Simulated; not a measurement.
**InSe2: a line through a two-coordinate scan**

How does the energy of InSe2 (P4/nmm, No. 129; 6 atoms in the cell) vary with c/a of the conventional cell, at volume per atom = 20.59 Å³?

Computed with an electronic-structure code (DFT PBE, scalar-relativistic, plane waves, PAW, unless a step's input says otherwise).

71 further runs of the same task are left out: 71 set aside as unsound or not needed.

### Step 1. The system as given

Symmetry: P4/nmm, No. 129, tetragonal system. Conventional cell: a = 3.887 Å, b = 3.887 Å, c = 9.732 Å, α = 90.00°, β = 90.00°, γ = 90.00°. In (site symmetry 4mm) has 4 Se at 2.83 Å as nearest neighbours. Around Se (site symmetry 4mm) lie 4 In at 2.83 Å. Around Se (site symmetry -4m2) lie 4 Se at 2.75 Å.

Structure file:

```xyz
6
Lattice="3.8871 0.0000 0.0000 0.0000 3.8871 0.0000 0.0000 0.0000 9.7317" Properties=species:S:1:pos:R:3 pbc="T T T"
In    0.0000    1.9436    6.8471
In    1.9436    0.0000    2.8846
Se    0.0000    1.9436    3.5596
Se    1.9436    0.0000    6.1721
Se    0.0000    0.0000    0.0000
Se    1.9436    1.9436    0.0000
```

It goes back to an entry of the Materials Project, which need not be the stable form.

It is the result of an earlier relaxation at this level (volume 24.51 Å³/atom; gap on the mesh: none (metal)).

### Step 2. What is varied

The energy is mapped over volume and the cell's shape.

- volume per atom: 11 values from 20.59 to 28.43 Å³
- c/a of the conventional cell: 11 values from 2.087 to 3.003

Nothing else is relaxed (fractional coordinates fixed). Energies count from the relaxed crystal. Points are written as (first, second).

### Step 3. The run at (20.59 Å³, 2.087)

input.yaml reads:

```yaml
crystal:
  lattice:
    - [3.8970285718, 0.0, 0.0]
    - [0.0, 3.8970285718, 0.0]
    - [0.0, 0.0, 8.1330986294]
  atoms:
    - { symbol: In, position: [0.0, 0.5, 0.7035891433] }
    - { symbol: In, position: [0.5, 0.0, 0.2964108567] }
    - { symbol: Se, position: [0.0, 0.5, 0.3657763741] }
    - { symbol: Se, position: [0.5, 0.0, 0.6342236259] }
    - { symbol: Se, position: [0.0, 0.0, 0.0] }
    - { symbol: Se, position: [0.5, 0.5, 0.0] }
basis:
  ecutwfc: 420
kpoints:
  mp_grid: { grid: [12, 12, 6] }
hamiltonian:
  xc: pbe
  pseudopotentials: { kind: paw, paw: { folder: soft_1 } }
scf:
  occupations: { method: gaussian, width: 0.15 }
output:
  forces: true
  stress: true
  eigenvalues: true
  write_density: true
  write_potential: true
  elf: true
  volumetric_format: npy
```

The run is started by

```
dft run input.yaml --threads 4 --pin off --max-ram 8192MiB --backend cpu --events-out ev --progress --plain --runs-dir out
```

The log of the run, shortened:

```text
Warning: RAYON_NUM_THREADS=4 ignored (pool sized by the plan → 4); use --threads N
[...]
Pseudopotentials: kind: paw
Pseudopotential: In, paw, valence charge 13, recommended cutoff 420 eV (normal), <dir>
Pseudopotential: Se, paw, valence charge 16, recommended cutoff 420 eV (normal), <dir>
Functional definition: PBE
[...]
Crystal: 6 atoms, lattice volume = 123.516 Å³
Basis set: ecut = 420 eV, 2427 PW (Γ), exchange–correlation on 54×54×120 points (8 copies of the dense FFT grid, shifted against one another)
Bands: 54, of which v1, the nominal top of the filled ones, is band 45 counted from 1 (44 counted from 0)
Symmetry: 16 space group operations
Space group: P4/nmm (ITA 129), of the structure as read, at distance tolerance 5.0e-5 Å
k-points: 112 of 864
[...]
SCF iter   1: F=—  HF=-33075.035447 eV  |F-HF|=—  |Δ(HF+E_count)|=         —  Δρ=5.11e-2  dr2=1.61e1  ethr=3.10e-3  ⟨swp⟩=6.6  Hψ=23208  notcnv=0  defer=8
[...]
SCF iter  11: F=-33072.437733 eV  HF=-33072.437733 eV  |F-HF|=2.25e-8  |Δ(HF+E_count)|=   2.15e-7  Δρ=6.57e-6  dr2=8.28e-8  ethr=1.11e-10  ⟨swp⟩=12.3  Hψ=46632  notcnv=0
[...]
SCF converged after 11 iterations
Free energy (F): -33072.437733 eV
[...]
E sigma→0 (E₀):  -33072.427867 eV
Entropy (-TS):   -0.019732 eV (-3.289 meV/atom)
Fermi energy:    11.468002 eV
[...]
--- Forces (eV/Å), atoms counted from 1 ---
  atom   1  In    -0.00000000     0.00000000    -0.19492247
  atom   2  In     0.00000000     0.00000000     0.19492247
  atom   3  Se     0.00000000     0.00000000    -0.17124208
  atom   4  Se    -0.00000000     0.00000000     0.17124208
  atom   5  Se     0.00000000     0.00000000     0.00000000
  atom   6  Se    -0.00000000     0.00000000    -0.00000000
[...]
--- Stress (GPa, compression-positive) ---
        7.036077      -0.000000       0.000000
       -0.000000       7.036077       0.000000
        0.000000       0.000000      15.590465
  P = ⅓ Tr σ = 9.8875 GPa (98.875 kbar)
--- Band table (eV; the first three rows and the last of 112) ---
[...]
```

Run time: 8.1 s. Hardware: 4 threads of Intel Xeon 6975P-C (Granite Rapids), shared host; peak memory 0.88 GiB.

Density in a lattice plane of the grid's cell (edges 3.90 and 8.13 Å, at 0.000 of the third edge), which holds In and Se.

Ten even steps from ' ' (0.04 e/Å³) to '@' (64.56 e/Å³):
```
..                      
                        
                        
                        
                        
                        
          ::##::        
          ..==..        
                        
                        
                        
                        
                        
          ......        
            ..          
                        
                        
                        
..                      
@@--                  --
```
Columns run along the first of these edges and rows up along the second, over one cell in 12 and 20 even steps from the bottom left corner. Atoms in the plane (fractional): In at (0.50, 0.30), Se at (0.50, 0.63), Se at (0.00, 0.00).

ELF in the same plane.

Ten even steps from ' ' (0.00) to '@' (0.86):
```
++##%%##--..  ..--##%%##
@@@@%%**::      ::**%%@@
%%##++..          ..++##
::......::==++==::......
  ..::++%%%%%%%%%%++::..
  ..++%%@@##**##@@%%++..
  ::**%%%%--..--%%%%**::
  ..++%%%%==::==%%%%++..
    --##%%@@%%@@%%##--  
    ..==##%%@@%%##==..  
      ..::------::..    
    ....::::::::::....  
  ....::::..  ..::::....
  ....::..      ..::....
  ....::::      ::::....
::::....::::::::::....::
%%%%++::..::::::..::++%%
@@@@@@**::......::**@@@@
++##%%##--..  ..--##%%##
..--####==..  ..==####--
```
Columns run along the first of these edges and rows up along the second, over one cell in 12 and 20 even steps from the bottom left corner. Atoms in the plane (fractional): In at (0.50, 0.30), Se at (0.50, 0.63), Se at (0.00, 0.00).

Both are smooth fields of the valence electrons: close to the nuclei they are not physical.

Outside the cores ELF peaks at 0.86 beside Se, off the lines to its neighbours, 0.8 Å from Se; 0.83 on the Se–In line, 1.0 Å from Se; 0.80 in the shell around Se, 0.9 Å from Se.

Energy on the map's scale: 154 meV/atom.

### Step 4. The run at (20.59 Å³, 2.164)

Changes to input.yaml since step 3:

```diff
@@ -2,5 +2,5 @@
   lattice:
-    - [3.8970285718, 0.0, 0.0]
-    - [0.0, 3.8970285718, 0.0]
-    - [0.0, 0.0, 8.1330986294]
+    - [3.8500103573, 0.0, 0.0]
+    - [0.0, 3.8500103573, 0.0]
+    - [0.0, 0.0, 8.3329624174]
   atoms:
@@ -25,5 +25 @@
   eigenvalues: true
-  write_density: true
-  write_potential: true
-  elf: true
-  volumetric_format: npy
```

The run is started by

```
dft run input.yaml --threads 4 --pin off --max-ram 8192MiB --backend cpu --events-out ev --progress --plain --runs-dir out
```

The log of the run, shortened:

```text
Warning: RAYON_NUM_THREADS=4 ignored (pool sized by the plan → 4); use --threads N
[...]
Pseudopotentials: kind: paw
Pseudopotential: In, paw, valence charge 13, recommended cutoff 420 eV (normal), <dir>
Pseudopotential: Se, paw, valence charge 16, recommended cutoff 420 eV (normal), <dir>
Functional definition: PBE
[...]
Crystal: 6 atoms, lattice volume = 123.516 Å³
Basis set: ecut = 420 eV, 2435 PW (Γ), exchange–correlation on 54×54×120 points (8 copies of the dense FFT grid, shifted against one another)
Bands: 54, of which v1, the nominal top of the filled ones, is band 45 counted from 1 (44 counted from 0)
Symmetry: 16 space group operations
Space group: P4/nmm (ITA 129), of the structure as read, at distance tolerance 5.0e-5 Å
k-points: 112 of 864
[...]
SCF iter   1: F=—  HF=-33075.353484 eV  |F-HF|=—  |Δ(HF+E_count)|=         —  Δρ=5.18e-2  dr2=1.79e1  ethr=3.10e-3  ⟨swp⟩=6.6  Hψ=23250  notcnv=0  defer=5
[...]
SCF iter  12: F=-33072.575287 eV  HF=-33072.575287 eV  |F-HF|=5.86e-9  |Δ(HF+E_count)|=   1.57e-8  Δρ=2.69e-6  dr2=7.06e-9  ethr=1.11e-10  ⟨swp⟩=10.2  Hψ=28947  notcnv=0
[...]
SCF converged after 12 iterations
Free energy (F): -33072.575287 eV
[...]
E sigma→0 (E₀):  -33072.565966 eV
Entropy (-TS):   -0.018642 eV (-3.107 meV/atom)
Fermi energy:    11.459905 eV
[...]
--- Forces (eV/Å), atoms counted from 1 ---
  atom   1  In     0.00000000     0.00000000    -0.14996516
  atom   2  In     0.00000000     0.00000000     0.14996516
  atom   3  Se     0.00000000     0.00000000    -0.07128222
  atom   4  Se     0.00000000     0.00000000     0.07128222
  atom   5  Se     0.00000000     0.00000000    -0.00000000
  atom   6  Se     0.00000000     0.00000000    -0.00000000
[...]
--- Stress (GPa, compression-positive) ---
        8.128087       0.000000       0.000000
        0.000000       8.128087       0.000000
        0.000000       0.000000      14.156143
  P = ⅓ Tr σ = 10.1374 GPa (101.374 kbar)
--- Band table (eV; the first three rows and the last of 112) ---
[...]
```

It took 6.7 s on 4 threads of Intel Xeon 6975P-C (Granite Rapids), shared host; peak memory 0.88 GiB.

On the map this point reads 131 meV/atom.

### Step 5. The run at (20.59 Å³, 2.328)

Changes to input.yaml since step 4:

```diff
@@ -2,5 +2,5 @@
   lattice:
-    - [3.8500103573, 0.0, 0.0]
-    - [0.0, 3.8500103573, 0.0]
-    - [0.0, 0.0, 8.3329624174]
+    - [3.7577324197, 0.0, 0.0]
+    - [0.0, 3.7577324197, 0.0]
+    - [0.0, 0.0, 8.7472495265]
   atoms:
```

The run is started by

```
dft run input.yaml --threads 4 --pin off --max-ram 8192MiB --backend cpu --events-out ev --progress --plain --runs-dir out
```

The log of the run, shortened:

```text
[...]
SCF converged after 12 iterations
Free energy (F): -33072.677984 eV
[...]
E sigma→0 (E₀):  -33072.671246 eV
Entropy (-TS):   -0.013474 eV (-2.246 meV/atom)
Fermi energy:    11.549052 eV
[...]
--- Forces (eV/Å), atoms counted from 1 ---
  atom   1  In     0.00000000     0.00000000     0.11486488
  atom   2  In     0.00000000     0.00000000    -0.11486488
  atom   3  Se     0.00000000     0.00000000     0.09324232
  atom   4  Se     0.00000000     0.00000000    -0.09324232
  atom   5  Se     0.00000000     0.00000000    -0.00000000
  atom   6  Se    -0.00000000     0.00000000     0.00000000
[...]
--- Stress (GPa, compression-positive) ---
       12.078525       0.000000       0.000000
        0.000000      12.078525       0.000000
        0.000000       0.000000      10.920063
  P = ⅓ Tr σ = 11.6924 GPa (116.924 kbar)
--- Band table (eV; the first three rows and the last of 112) ---
[...]
```

It took 6.6 s on 4 threads of Intel Xeon 6975P-C (Granite Rapids), shared host; peak memory 0.87 GiB.

Energy on the map's scale: 114 meV/atom.

### Step 6. The run at (20.59 Å³, 2.414)

Changes to input.yaml since step 5:

```diff
@@ -2,5 +2,5 @@
   lattice:
-    - [3.7577324197, 0.0, 0.0]
-    - [0.0, 3.7577324197, 0.0]
-    - [0.0, 0.0, 8.7472495265]
+    - [3.7124104594, 0.0, 0.0]
+    - [0.0, 3.7124104594, 0.0]
+    - [0.0, 0.0, 8.9621300901]
   atoms:
```

The run is started by

```
dft run input.yaml --threads 4 --pin off --max-ram 8192MiB --backend cpu --events-out ev --progress --plain --runs-dir out
```

The log of the run, shortened:

```text
[...]
SCF converged after 12 iterations
Free energy (F): -33072.612477 eV
[...]
E sigma→0 (E₀):  -33072.605632 eV
Entropy (-TS):   -0.013690 eV (-2.282 meV/atom)
Fermi energy:    11.613839 eV
[...]
--- Forces (eV/Å), atoms counted from 1 ---
  atom   1  In     0.00000000     0.00000000     0.31672442
  atom   2  In     0.00000000     0.00000000    -0.31672442
  atom   3  Se     0.00000000     0.00000000     0.17112798
  atom   4  Se     0.00000000     0.00000000    -0.17112798
  atom   5  Se     0.00000000     0.00000000    -0.00000000
  atom   6  Se     0.00000000     0.00000000     0.00000000
[...]
--- Stress (GPa, compression-positive) ---
       15.016544       0.000000       0.000000
        0.000000      15.016544       0.000000
        0.000000       0.000000       9.104294
  P = ⅓ Tr σ = 13.0458 GPa (130.458 kbar)
--- Band table (eV; the first three rows and the last of 112) ---
[...]
```

Run time: 6.6 s. Hardware: 4 threads of Intel Xeon 6975P-C (Granite Rapids), shared host; peak memory 0.87 GiB.

That is 125 meV/atom from the zero.

### Step 7. Point (20.59 Å³, 2.504)

Changes to input.yaml since step 6:

```diff
@@ -2,5 +2,5 @@
   lattice:
-    - [3.7124104594, 0.0, 0.0]
-    - [0.0, 3.7124104594, 0.0]
-    - [0.0, 0.0, 8.9621300901]
+    - [3.6676436191, 0.0, 0.0]
+    - [0.0, 3.6676436191, 0.0]
+    - [0.0, 0.0, 9.1822467795]
   atoms:
```

The run is started by

```
dft run input.yaml --threads 4 --pin off --max-ram 8192MiB --backend cpu --events-out ev --progress --plain --runs-dir out
```

The log of the run, shortened:

```text
Warning: RAYON_NUM_THREADS=4 ignored (pool sized by the plan → 4); use --threads N
[...]
Pseudopotentials: kind: paw
Pseudopotential: In, paw, valence charge 13, recommended cutoff 420 eV (normal), <dir>
Pseudopotential: Se, paw, valence charge 16, recommended cutoff 420 eV (normal), <dir>
Functional definition: PBE
[...]
Crystal: 6 atoms, lattice volume = 123.516 Å³
Basis set: ecut = 420 eV, 2415 PW (Γ), exchange–correlation on 50×50×128 points (8 copies of the dense FFT grid, shifted against one another)
Bands: 54, of which v1, the nominal top of the filled ones, is band 45 counted from 1 (44 counted from 0)
Symmetry: 16 space group operations
Space group: P4/nmm (ITA 129), of the structure as read, at distance tolerance 5.0e-5 Å
k-points: 112 of 864
[...]
SCF iter   1: F=—  HF=-33076.259120 eV  |F-HF|=—  |Δ(HF+E_count)|=         —  Δρ=5.80e-2  dr2=3.18e1  ethr=3.10e-3  ⟨swp⟩=6.3  Hψ=23294  notcnv=0  defer=16
[...]
SCF iter  12: F=-33072.455040 eV  HF=-33072.455040 eV  |F-HF|=1.57e-8  |Δ(HF+E_count)|=   3.07e-8  Δρ=3.11e-6  dr2=1.47e-8  ethr=1.11e-10  ⟨swp⟩=10.4  Hψ=28880  notcnv=0
[...]
SCF converged after 12 iterations
Free energy (F): -33072.455040 eV
[...]
E sigma→0 (E₀):  -33072.447265 eV
Entropy (-TS):   -0.015550 eV (-2.592 meV/atom)
Fermi energy:    11.699455 eV
[...]
--- Forces (eV/Å), atoms counted from 1 ---
  atom   1  In     0.00000000     0.00000000     0.52356147
  atom   2  In     0.00000000     0.00000000    -0.52356147
  atom   3  Se     0.00000000     0.00000000     0.24559632
  atom   4  Se     0.00000000     0.00000000    -0.24559632
  atom   5  Se     0.00000000     0.00000000     0.00000000
  atom   6  Se     0.00000000     0.00000000     0.00000000
[...]
--- Stress (GPa, compression-positive) ---
       18.386073       0.000000       0.000000
        0.000000      18.386073       0.000000
        0.000000       0.000000       7.430193
  P = ⅓ Tr σ = 14.7341 GPa (147.341 kbar)
--- Band table (eV; the first three rows and the last of 112) ---
[...]
```

Wall time 7 s (4 threads of Intel Xeon 6975P-C (Granite Rapids), shared host); peak memory 0.88 GiB.

Energy on the map's scale: 151 meV/atom.

### Step 8. Grid point (20.59 Å³, 2.596)

Changes to input.yaml since step 7:

```diff
@@ -2,5 +2,5 @@
   lattice:
-    - [3.6676436191, 0.0, 0.0]
-    - [0.0, 3.6676436191, 0.0]
-    - [0.0, 0.0, 9.1822467795]
+    - [3.6234077269, 0.0, 0.0]
+    - [0.0, 3.6234077269, 0.0]
+    - [0.0, 0.0, 9.4078158221]
   atoms:
```

The run is started by

```
dft run input.yaml --threads 4 --pin off --max-ram 8192MiB --backend cpu --events-out ev --progress --plain --runs-dir out
```

The log of the run, shortened:

```text
[...]
SCF converged after 12 iterations
Free energy (F): -33072.201031 eV
[...]
E sigma→0 (E₀):  -33072.193390 eV
Entropy (-TS):   -0.015282 eV (-2.547 meV/atom)
Fermi energy:    11.820329 eV
[...]
--- Forces (eV/Å), atoms counted from 1 ---
  atom   1  In     0.00000000     0.00000000     0.73136080
  atom   2  In     0.00000000     0.00000000    -0.73136080
  atom   3  Se     0.00000000     0.00000000     0.33188697
  atom   4  Se     0.00000000     0.00000000    -0.33188697
  atom   5  Se    -0.00000000     0.00000000     0.00000000
  atom   6  Se    -0.00000000     0.00000000     0.00000000
[...]
--- Stress (GPa, compression-positive) ---
       22.148905       0.000000       0.000000
        0.000000      22.148905       0.000000
        0.000000       0.000000       5.900424
  P = ⅓ Tr σ = 16.7327 GPa (167.327 kbar)
--- Band table (eV; the first three rows and the last of 112) ---
[...]
```

Run time: 6.8 s. Hardware: 4 threads of Intel Xeon 6975P-C (Granite Rapids), shared host; peak memory 0.88 GiB.

That is 194 meV/atom from the zero.

### Step 9. Variant: mp_grid.grid [8, 8, 4], xc r2scan, dr2_threshold 1.0e-05

Changes to input.yaml since step 8:

```diff
@@ -15,5 +15,5 @@
 kpoints:
-  mp_grid: { grid: [12, 12, 6] }
+  mp_grid: { grid: [8, 8, 4] }
 hamiltonian:
-  xc: pbe
+  xc: r2scan
   pseudopotentials: { kind: paw, paw: { folder: soft_1 } }
@@ -21,5 +21,6 @@
   occupations: { method: gaussian, width: 0.15 }
+  convergence: { dr2_threshold: 1.0e-05 }
 output:
   forces: true
+  eigenvalues: true
   stress: true
-  eigenvalues: true
```

The run is started by

```
dft run input.yaml --threads 4 --pin off --max-ram 8192MiB --backend cpu --events-out ev --progress --plain --runs-dir out
```

The log of the run, shortened:

```text
Warning: basis.ecutwfc = 420 eV is below the records' recommended 500 eV, and the density's cutoff is lower with it unless basis.ecutrho_ratio is high enough to keep the records' density cutoff: compare with a run at a higher cutoff
Warning: scf.convergence.dr2_threshold = 1e-5 eV is looser than this run's default, which is 1e-7 eV or tighter. The error in the forces grows as the threshold's square root, so leave the key out unless less accurate forces are enough
Warning: output.stress: scf.convergence.dr2_threshold = 1e-5 eV is looser than the 6e-10 eV advised for a printed stress (1e-10 eV for each atom of the cell: 6). What an SCF threshold leaves in a stress goes as its square root, and in the free energy as the threshold itself, and one [...]
Warning: RAYON_NUM_THREADS=4 ignored (pool sized by the plan → 4); use --threads N
[...]
Pseudopotentials: kind: paw
Pseudopotential: In, paw, valence charge 13, recommended cutoff 500 eV (meta_gga), <dir>
Pseudopotential: Se, paw, valence charge 16, recommended cutoff 500 eV (meta_gga), <dir>
Functional definition: r2SCAN
[...]
Crystal: 6 atoms, lattice volume = 123.516 Å³
Basis set: ecut = 420 eV, 2391 PW (Γ), exchange–correlation on 100×100×256 points (64 copies of the dense FFT grid, shifted against one another)
Bands: 54, of which v1, the nominal top of the filled ones, is band 45 counted from 1 (44 counted from 0)
Symmetry: 16 space group operations
Space group: P4/nmm (ITA 129), of the structure as read, at distance tolerance 5.0e-5 Å
k-points: 45 of 256
[...]
SCF iter   1: F=—  HF=-33140.478534 eV  |F-HF|=—  |Δ(HF+E_count)|=         —  Δρ=5.71e-2  dr2=2.80e1  dr2_τ=9.53e-2  ethr=3.10e-3  ⟨swp⟩=5.9  Hψ=9300  notcnv=0  defer=6
[...]
SCF iter   9: F=-33137.032688 eV  HF=-33137.032688 eV  |F-HF|=3.38e-7  |Δ(HF+E_count)|=   3.00e-5  Δρ=6.36e-5  dr2=7.04e-6  dr2_τ=1.09e-7  ethr=1.11e-8  ⟨swp⟩=11.1  Hψ=13040  notcnv=0
[...]
SCF converged after 9 iterations
Free energy (F): -33137.032688 eV
[...]
E sigma→0 (E₀):  -33137.025667 eV
Entropy (-TS):   -0.014041 eV (-2.340 meV/atom)
Fermi energy:    11.902359 eV
[...]
--- Forces (eV/Å), atoms counted from 1 ---
  atom   1  In     0.00000000     0.00000000     0.63630056
  atom   2  In     0.00000000     0.00000000    -0.63630056
  atom   3  Se     0.00000000     0.00000000     0.20980875
  atom   4  Se    -0.00000000     0.00000000    -0.20980875
  atom   5  Se    -0.00000000     0.00000000     0.00000000
  atom   6  Se    -0.00000000     0.00000000    -0.00000000
[...]
--- Stress (GPa, compression-positive) ---
       20.556444       0.000000       0.000000
        0.000000      20.556444       0.000000
        0.000000       0.000000       4.517372
  P = ⅓ Tr σ = 15.2101 GPa (152.101 kbar)
--- Band table (eV; the first three rows and the last of 45) ---
[...]
```

It took 4.2 s on 4 threads of Intel Xeon 6975P-C (Granite Rapids), shared host; peak memory 0.78 GiB.

```
    run     ending   energy change  pressure (GPa)  gap (eV)  force (eV/Å)  cycles   time
 step 8  converged               -            16.7      0.00          0.73      12  6.8 s
variant  converged  not comparable            15.2      0.00          0.64       9  4.2 s
```

After a change of functional the difference of the totals has no physical meaning; the pressure goes from 16.7 to 15.2 GPa and the largest force goes from 0.73 to 0.64 eV/Å. The k-point mesh changed too. The cutoff is under what these potentials recommend, as the log warns, so basis error is mixed in. Cost: 9 SCF cycles against 12, 4.2 s against 6.8 s.

[end of part 1 of 2]
